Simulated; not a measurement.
# Ti (Titanium) (101): surface energy and levels

The task, for Ti (Titanium): cut the (101) surface, relax it and get its surface energy and levels.

Method: DFT r2SCAN, scalar-relativistic, plane waves, PAW.

## 1. The structure to begin with

It takes space group P6_3/mmc (No. 194, hexagonal). The conventional cell has a = 2.935 Å, b = 2.935 Å, c = 4.638 Å, α = 90.00°, β = 90.00°, γ = 120.00°. Ti (site symmetry -6m2) has 12 Ti at 2.87 to 2.94 Å as nearest neighbours.

As a file:

```cif
data_structure
_symmetry_space_group_name_H-M 'P6_3/mmc'
_symmetry_Int_Tables_number 194
_cell_length_a 2.9352
_cell_length_b 2.9352
_cell_length_c 4.6380
_cell_angle_alpha 90.000
_cell_angle_beta 90.000
_cell_angle_gamma 120.000
_cell_volume 34.60
loop_
_atom_site_label
_atom_site_type_symbol
_atom_site_symmetry_multiplicity
_atom_site_Wyckoff_symbol
_atom_site_fract_x
_atom_site_fract_y
_atom_site_fract_z
_atom_site_occupancy
Ti1 Ti 2 c 0.33333 0.66667 0.25000 1
```

This cell was relaxed beforehand with the same method: volume 17.30 Å³/atom, gap on the mesh none (metal).

## 2. The bulk in the cell of the plane

input.yaml

```yaml
crystal:
  lattice:
    - [2.9351862662, 0.0, 0.0]
    - [-1.4675931331, 5.2889493082, 0.0]
    - [1.4675931331, 1.2216961133, 2.2291135951]
  atoms:
    - { symbol: Ti, position: [0.0833333333, 0.75, 0.5833333333] }
    - { symbol: Ti, position: [0.9166666667, 0.25, 0.4166666667] }
basis:
  ecutwfc: 500
kpoints:
  mp_grid: { grid: [12, 7, 15] }
hamiltonian:
  xc: r2scan
scf:
  occupations: { method: gaussian, width: 0.1 }
output:
  forces: true
  stress: true
  eigenvalues: true
```

Launch:

```sh
$ dft run input.yaml --threads 2 --pin off --max-ram 5120MiB --backend cpu --events-out ev --progress --plain --runs-dir out
```

Standard output (excerpt; [...] marks lines left out):

```text
[...]
SCF converged after 7 iterations
Free energy (F): -5008.744015 eV
[...]
E sigma→0 (E₀):  -5008.739915 eV
Entropy (-TS):   -0.008202 eV (-4.101 meV/atom)
Fermi energy:    13.479892 eV
[...]
--- Forces (eV/Å), atoms counted from 1 ---
  atom   1  Ti    -0.00187949    -0.00005597    -0.00030042
  atom   2  Ti     0.00187949     0.00005597     0.00030042
[...]
--- Stress (GPa, compression-positive) ---
       -0.074681      -0.011216       0.004789
       -0.011216       0.059686       0.023137
        0.004789       0.023137       0.094351
  P = ⅓ Tr σ = 0.0265 GPa (0.265 kbar)
--- Band table (eV; the first three rows and the last of 631) ---
  k-point 0: bands = ["-45.7798", "-45.6334", "-21.3332", "-20.6622", "-20.6617", "-20.5858", "-20.5573", "-20.5568", "6.8223", "10.6028", "14.0749", "14.3337", "14.3353", "14.4598", "14.8704", "14.8720"]
[...]
```

It took 23 s on 2 threads of Arm Neoverse V2, shared host; peak memory 0.74 GiB.

The bulk reference has the slab's in-plane cell, mesh and smearing. Its energy with the smearing taken to zero: -2504.3700 eV/atom.

## 3. Cutting the (101) slab

Miller indices refer to the conventional cell of the relaxed bulk, P6_3/mmc (No. 194): a = 2.935 Å, b = 2.935 Å, c = 4.638 Å, α = 90.00°, β = 90.00°, γ = 120.00°.

Cut from the relaxed bulk: a (101) slab, 11.5 Å thick as cut, with 15 Å of vacuum; its outer planes are Ti (top) and Ti (bottom).

The slab as cut. Layers, bottom to top:

```csv
plane,atoms per cell,height over the lowest (Å)
1,Ti,0.00
2,Ti,0.37
3,Ti,2.23
4,Ti,2.60
5,Ti,4.46
6,Ti,4.83
7,Ti,6.69
8,Ti,7.06
9,Ti,8.92
10,Ti,9.29
11,Ti,11.15
12,Ti,11.52
```

(Continued in part 2 of 3.)
